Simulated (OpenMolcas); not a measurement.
# Ir⁶⁺ among point charges: CASSCF and CASPT2 levels and susceptibility

How does a field of 6 point charges split the states of Ir⁶⁺, and what χT follows?

The numbers are computed with OpenMolcas 26.06 (state-averaged CASSCF and CASPT2, spin-orbit coupling by RASSI with atomic mean-field integrals), except any that are marked as measured or tabulated.

**1. The system**

- Species: Ir⁶⁺ (iridium, Z = 77, 71 electrons)
- Basis: ANO-RCC-VDZP [7s6p4d2f], 59 functions
- Scalar Hamiltonian: DKH2, point nucleus
- Inactive shells: 1s 2s 2p 3s 3p 3d 4s 4p 4d 4f 5s 5p
- Active space: 3 electrons in 5 orbitals (5d)
- Some configurations of this space: 5d³
- Orbitals: optimised for each spin and parity, averaged over all roots

Outer shells as boxes (Hund's rule):

5d3
```
5d [↑ ][↑ ][↑ ][  ][  ]
```

The ion sits among 6 point charges of -1 e arranged as an octahedron (Oh), 2.05 Å from the ion.

Each step is its own input file, run in one work folder so that later steps find the files of earlier ones. Labels, J, g values, rates, χT and fits are worked out afterwards by a script from the matrices that RASSI stores. The input lists half of the charges; inversion (Group=XYZ) makes the rest.

**2. One- and two-electron integrals**

a.inp reads:

```
&GATEWAY
Coord
1

Ir 0.0 0.0 0.0
Basis=ANO-RCC-VDZP
Group=XYZ
NoMove
AngMom=0.0 0.0 0.0
AMFI
XField
3 Angstrom 0
2.050000 0.000000 0.000000 -1.000000
0.000000 2.050000 0.000000 -1.000000
0.000000 0.000000 2.050000 -1.000000
&SEWARD
```

Started as:

```console
> OMP_NUM_THREADS=1 MOLCAS_MEM=1689 MOLCAS_PROJECT=a pymolcas a.inp > a.log
```

The log of the run:

```text
Basis set label: IR.ANO-RCC...7S6P4D2F.

      Electronic valence basis set:
      ------------------
      Associated Effective Charge  77.000000 au
      Associated Actual Charge     77.000000 au
      Nuclear Model: Point charge

      Shell  nPrim  nBasis  Cartesian Spherical Contaminant
         s      24       7        X
         p      21       6        X
         d      15       4                 X
         f      11       2                 X
                  Relativistic Douglas-Kroll-Hess integrals:
                    - DKH order of Hamiltonian: 2
                    - DKH order of Properties : 0
                  Atomic mean-field integrals
```

**3. Reference wave functions, quartets of even parity, 10 roots**

a.inp reads:

```
&RASSCF
FileOrb=start.orb
Symmetry=1
Spin=4
nActEl=3 0 0
Inactive=15 19
Ras2=5 0
CIRoot=10 10 1
SDav=10
CIMx=300
Iter=120 100
PrWF=0.3
OrbListing=Nothing
MaxOrb=0
>>> COPY $Project.JobIph JOB001
```

start.orb holds the contracted functions of the basis, ordered by shell, or the orbitals of the step before.

The log of the run, cut to the lines that bear on the results:

```text
[...]
      Number of active orbitals                  5
[...]
      Spin quantum number                      1.5
[...]
      Active orbitals                            5   0
[...]
      Number of CSFs                            10
      Number of root(s) required                10
[...]
      Convergence after  7 iterations
[...]
      Natural orbitals and occupation numbers for root  1
      sym 1:   1.000000   1.000000   0.000000   1.000000  -0.000000
      Natural orbitals and occupation numbers for root  2
      sym 1:   0.723575   1.000000   0.723575   0.276425   0.276425
      Natural orbitals and occupation numbers for root  3
      sym 1:   0.453728   0.453728   0.546272   1.000000   0.546272
::    RASSCF root number  1 Total energy: -17811.81156822
::    RASSCF root number  2 Total energy: -17811.79708396
::    RASSCF root number  3 Total energy: -17811.79708396
[...]
::    RASSCF root number  7 Total energy: -17811.78605624
::    RASSCF root number  8 Total energy: -17811.72740343
::    RASSCF root number  9 Total energy: -17811.72740343
::    RASSCF root number 10 Total energy: -17811.72740343
```

**4. Reference wave functions, doublets of even parity, 40 roots**

a.inp reads:

```
&RASSCF
FileOrb=start.orb
Symmetry=1
Spin=2
nActEl=3 0 0
Inactive=15 19
Ras2=5 0
CIRoot=40 40 1
SDav=40
CIMx=300
Iter=120 100
PrWF=0.3
OrbListing=Nothing
MaxOrb=0
>>> COPY $Project.JobIph JOB002
```

Started as:

```console
> OMP_NUM_THREADS=1 MOLCAS_MEM=1689 MOLCAS_PROJECT=a pymolcas a.inp > a.log
```

The log of the run, cut to the lines that bear on the results:

```text
[...]
      Number of active orbitals                  5
[...]
      Spin quantum number                      0.5
[...]
      Active orbitals                            5   0
[...]
      Number of CSFs                            40
      Number of root(s) required                40
[...]
      Convergence after  7 iterations
[...]
      Natural orbitals and occupation numbers for root  1
      sym 1:   0.899816   0.127712   0.879039   0.111493   0.981941
      Natural orbitals and occupation numbers for root  2
      sym 1:   0.940714   0.111493   0.961492   0.127712   0.858589
      Natural orbitals and occupation numbers for root  3
      sym 1:   0.901719   0.107653   0.799720   0.282551   0.908357
::    RASSCF root number  1 Total energy: -17811.73079464
::    RASSCF root number  2 Total energy: -17811.73079464
::    RASSCF root number  3 Total energy: -17811.72857493
[...]
::    RASSCF root number 27 Total energy: -17811.67792581
::    RASSCF root number 28 Total energy: -17811.67792581
::    RASSCF root number 29 Total energy: -17811.63629663
::    RASSCF root number 30 Total energy: -17811.63442389
```

**5. State interaction with spin-orbit coupling**

a.inp reads:

```
&RASSI
NrOfJobIphs=2 10 40
1 2 3 4 5 6 7 8 9 10
1 2 3 4 5 6 7 8 9 10 11 12 13 14 15 16 17 18 19 20 21 22 23 24 25 26 27
28 29 30 31 32 33 34 35 36 37 38 39 40
IphNames
JOB001
JOB002
EJob
SpinOrbit
DIPRint=1.0
SOCoupling=1000.0
Subsets=2
Property=9
'ANGMOM' 1 'ANGMOM' 2 'ANGMOM' 3 'MLTPL  1' 1 'MLTPL  1' 2 'MLTPL  1' 3
'AMFI' 1 'AMFI' 2 'AMFI' 3
SOProperty=3
'ANGMOM' 1 'ANGMOM' 2 'ANGMOM' 3
```

The log of the run:

```text
SPIN-FREE ENERGIES:
  (Shifted by EMIN (a.u.) =     -17811.8115682167)

 SF State       Relative EMIN(au)   Rel lowest level(eV)    D:o, cm**(-1)      L_eff

     1             0.0000000000        0.0000000000              0.0000         3.0
     2             0.0144842615        0.3941368346           3178.9280         3.0
     3             0.0144842615        0.3941368346           3178.9280         3.0
     4             0.0144842615        0.3941368346           3178.9280         3.0
     5             0.0255119750        0.6942162063           5599.2313         3.0
     6             0.0255119750        0.6942162063           5599.2313         3.0
     7             0.0255119750        0.6942162063           5599.2313         3.0
    11             0.0807735724        2.1979608781          17727.7500         4.0
    12             0.0807735724        2.1979608781          17727.7500         4.0
    13             0.0829932883        2.2583624227          18214.9213         4.1
    14             0.0829932883        2.2583624227          18214.9213         4.1
    15             0.0829932883        2.2583624227          18214.9213         4.1
    10             0.0841647880        2.2902405547          18472.0358         1.0
     8             0.0841647880        2.2902405547          18472.0358         1.0
     9             0.0841647880        2.2902405547          18472.0358         1.0
    16             0.0872713069        2.3747732403          19153.8379         4.0
    17             0.0913687093        2.4862692404          20053.1138         3.9
    18             0.0913687093        2.4862692404          20053.1138         3.9
    19             0.0913687093        2.4862692404          20053.1138         3.9
    20             0.1053599558        2.8669904510          23123.8375         3.9
    21             0.1053599558        2.8669904510          23123.8375         3.9
    22             0.1053599558        2.8669904510          23123.8375         3.9
    23             0.1063623220        2.8942662257          23343.8314         4.6
    24             0.1063623220        2.8942662257          23343.8314         4.6
    25             0.1063623220        2.8942662257          23343.8314         4.6
    26             0.1133643952        3.0848023434          24880.6088         4.2
    27             0.1133643952        3.0848023434          24880.6088         4.2
    28             0.1167126871        3.1759140074          25615.4740         3.5
    29             0.1167126871        3.1759140074          25615.4740         3.5
    30             0.1167126871        3.1759140074          25615.4740         3.5
    31             0.1195874684        3.2541407926          26246.4155         4.7
    32             0.1195874684        3.2541407926          26246.4155         4.7
    33             0.1195874684        3.2541407926          26246.4155         4.7
    34             0.1260062839        3.4288056597          27655.1827         2.9
    35             0.1260062839        3.4288056597          27655.1827         2.9
    36             0.1260062839        3.4288056597          27655.1827         2.9
    37             0.1336424096        3.6365952265          29331.1186         3.3
    38             0.1336424096        3.6365952265          29331.1186         3.3
    39             0.1752715865        4.7693828376          38467.6668         3.0
    40             0.1771443271        4.8203427061          38878.6859         3.0
Eigenvalues of complex Hamiltonian:
   -----------------------------------
  (Shifted by EMIN (a.u.) =     -17811.8115682167)

 SO State       Relative EMIN(au)   Rel lowest level(eV)    D:o, cm**(-1)     J-value

     1            -0.0595928319        0.0000000000              0.0000         1.4
     2            -0.0595928319        0.0000000000              0.0000         1.4
     3            -0.0595928319        0.0000000000              0.0000         1.0
     4            -0.0595928319        0.0000000000              0.0000         1.1
     5            -0.0242137301        0.9627144021           7764.8153         1.8
     6            -0.0242137301        0.9627144021           7764.8153         1.9
     7            -0.0242137301        0.9627144021           7764.8153         2.0
     8            -0.0242137301        0.9627144021           7764.8153         2.2
     9            -0.0188500588        1.1086673357           8942.0051         2.0
    10            -0.0188500588        1.1086673357           8942.0051         2.0
    11             0.0052810312        1.7653077437          14238.1672         2.8
    12             0.0052810312        1.7653077437          14238.1672         2.8
    13             0.0055743365        1.7732889883          14302.5402         2.6
    14             0.0055743365        1.7732889884          14302.5402         2.9
    15             0.0055743365        1.7732889884          14302.5402         3.0
    16             0.0055743365        1.7732889883          14302.5402         2.6
    17             0.0091769458        1.8713209809          15093.2216         2.8
    18             0.0091769458        1.8713209809          15093.2216         2.8
    19             0.0210281653        2.1938090945          17694.2636         3.4
    20             0.0210281653        2.1938090944          17694.2636         3.1
    21             0.0210281653        2.1938090945          17694.2636         3.4
    22             0.0210281653        2.1938090944          17694.2636         3.1
    23             0.0237781647        2.2686403879          18297.8187         3.2
    24             0.0237781647        2.2686403880          18297.8187         3.0
    25             0.0237781647        2.2686403879          18297.8187         3.2
    26             0.0237781647        2.2686403880          18297.8187         3.0
    27             0.0296554829        2.4285703654          19587.7410         3.5
    28             0.0296554829        2.4285703654          19587.7410         3.5
    29             0.0333390499        2.5288053290          20396.1905         2.7
    30             0.0333390499        2.5288053291          20396.1905         2.3
    31             0.0333390499        2.5288053291          20396.1905         2.4
    32             0.0333390499        2.5288053290          20396.1905         2.7
    33             0.0414570296        2.7497068093          22177.8811         0.9
    34             0.0414570296        2.7497068093          22177.8811         0.9
    35             0.0696380860        3.5165524221          28362.9081         3.2
    36             0.0696380861        3.5165524222          28362.9081         2.9
    37             0.0696380861        3.5165524222          28362.9081         2.9
    38             0.0696380860        3.5165524221          28362.9081         3.2
    39             0.0711042099        3.5564476842          28684.6851         2.8
    40             0.0711042099        3.5564476842          28684.6851         2.8
    41             0.0773689643        3.7269203360          30059.6397         2.8
Weights of the five most important spin-orbit-free states for each spin-orbit state.

 SO State  Total energy (au)           Spin-free states, spin, and weights
 -------------------------------------------------------------------------------------------------------
    1        -0.059593       1 1.5  0.2275    4 1.5  0.2035    5 1.5  0.1019    3 1.5  0.0884    2 1.5  0.0828
    2        -0.059593       1 1.5  0.2275    4 1.5  0.1592    2 1.5  0.1291    5 1.5  0.0994    3 1.5  0.0864
    3        -0.059593       1 1.5  0.2275    3 1.5  0.1666    2 1.5  0.1512    7 1.5  0.1025    6 1.5  0.0796
    4        -0.059593       1 1.5  0.2275    3 1.5  0.1583    2 1.5  0.1365    6 1.5  0.0967    4 1.5  0.0799
    5        -0.024214       1 1.5  0.2369    4 1.5  0.1363    3 1.5  0.1329    2 1.5  0.1307    6 1.5  0.1272
    6        -0.024214       1 1.5  0.2369    2 1.5  0.1341    3 1.5  0.1336    4 1.5  0.1321    6 1.5  0.1172
    7        -0.024214       1 1.5  0.2369    7 1.5  0.1348    4 1.5  0.1342    3 1.5  0.1333    2 1.5  0.1324
    8        -0.024214       1 1.5  0.2369    5 1.5  0.1574    2 1.5  0.1360    3 1.5  0.1333    4 1.5  0.1306
    9        -0.018850       3 1.5  0.1613    4 1.5  0.1613    2 1.5  0.1613    6 1.5  0.1541    7 1.5  0.1541
   10        -0.018850       3 1.5  0.1613    4 1.5  0.1613    2 1.5  0.1613    6 1.5  0.1541    7 1.5  0.1541
   11         0.005281       2 1.5  0.2541    3 1.5  0.2541    4 1.5  0.2541   16 0.5  0.0454    5 1.5  0.0278
   12         0.005281       2 1.5  0.2541    3 1.5  0.2541    4 1.5  0.2541   16 0.5  0.0454    5 1.5  0.0278
```

These steps took 8.6 s in all on 1 thread of Arm Neoverse V2, shared host.

States without spin-orbit coupling:

```
state  degeneracy  E (cm-1)  free-ion L (%)
  4A2           1         0         F (100)
  4T2           3      3179         F (100)
  4T1           3      5599          F (99)
   2E           2     17728          G (82)
  2T1           3     18215          G (80)
  4T1           3     18472          P (99)
  2A1           1     19154         G (100)
  2T2           3     20053          G (95)
  2T1           3     23124          H (54)
  2T2           3     23344          H (81)
   2E           2     24881          H (63)
  2T1           3     25615          P (50)
  2T1           3     26246          H (83)
  2T2           3     27655          D (77)
   2E           2     29331          D (58)
  2A2           1     38468         F (100)
  2T2           3     38879          F (99)
  2T1           3     39748          F (98)
   2E           2     59771         D (100)
  2T2           3     60480          D (99)
```

With spin-orbit coupling:

| E (cm-1) | Degeneracy | Label | 2S+1 | g |
| --- | --- | --- | --- | --- |
| 0.0 | 4 | Γ8 | 4 |  |
| 7765 | 4 | Γ8 | 4 |  |
| 8942 | 2 | Γ7 | 4 | 1.22 1.22 1.22 |
| 14238 | 2 | Γ6 | 4 | 2.89 2.89 2.89 |
| 14303 | 4 | Γ8 | 4 |  |
| 15093 | 2 | Γ7 | 4 | 3.11 3.11 3.11 |
| 17694 | 4 | Γ8 | 4 |  |
| 18298 | 4 | Γ8 | 4 |  |
| 19588 | 2 | Γ6 | 4 | 4.41 4.41 4.41 |
| 20396 | 4 | Γ8 | 4 |  |
| 22178 | 2 | Γ6 | 4 | 2.11 2.11 2.11 |
| 28363 | 4 | Γ8 | 2 |  |
| 28685 | 2 | Γ6 | 2 | 1.69 1.69 1.69 |
| 30060 | 2 | Γ7 | 2 | 2.73 2.73 2.73 |
| 30177 | 4 | Γ8 | 2 |  |
| 30734 | 4 | Γ8 | 2 |  |
| 31171 | 2 | Γ6 | 2 | 3.40 3.40 3.40 |
| 31863 | 2 | Γ7 | 4 | 2.58 2.58 2.58 |
| 31938 | 4 | Γ8 | 4 |  |
| 36726 | 4 | Γ8 | 2 |  |
| 38045 | 2 | Γ6 | 2 | 1.27 1.27 1.27 |
| 39560 | 4 | Γ8 | 2 |  |
| 39768 | 2 | Γ7 | 2 | 3.86 3.86 3.86 |
| 40785 | 4 | Γ8 | 2 |  |

Principal g values are given for doublets only; a zero marks a field direction without first-order Zeeman splitting.

Powder χT (cm³ K/mol): 0.10 at 2 K, 0.10 at 5 K, 0.10 at 10 K, 0.10 at 20 K, 0.10 at 50 K, 0.11 at 100 K, 0.11 at 150 K, 0.11 at 200 K, 0.12 at 250 K, 0.12 at 300 K.

A ligand-field fit to the states below 45000 cm-1 gives 10Dq = 3234 cm-1, B = 965 cm-1 and C = 4047 cm-1 (C/B = 4.19), with a deviation of 24 cm-1.

(Part 1 of 2 ends here.)
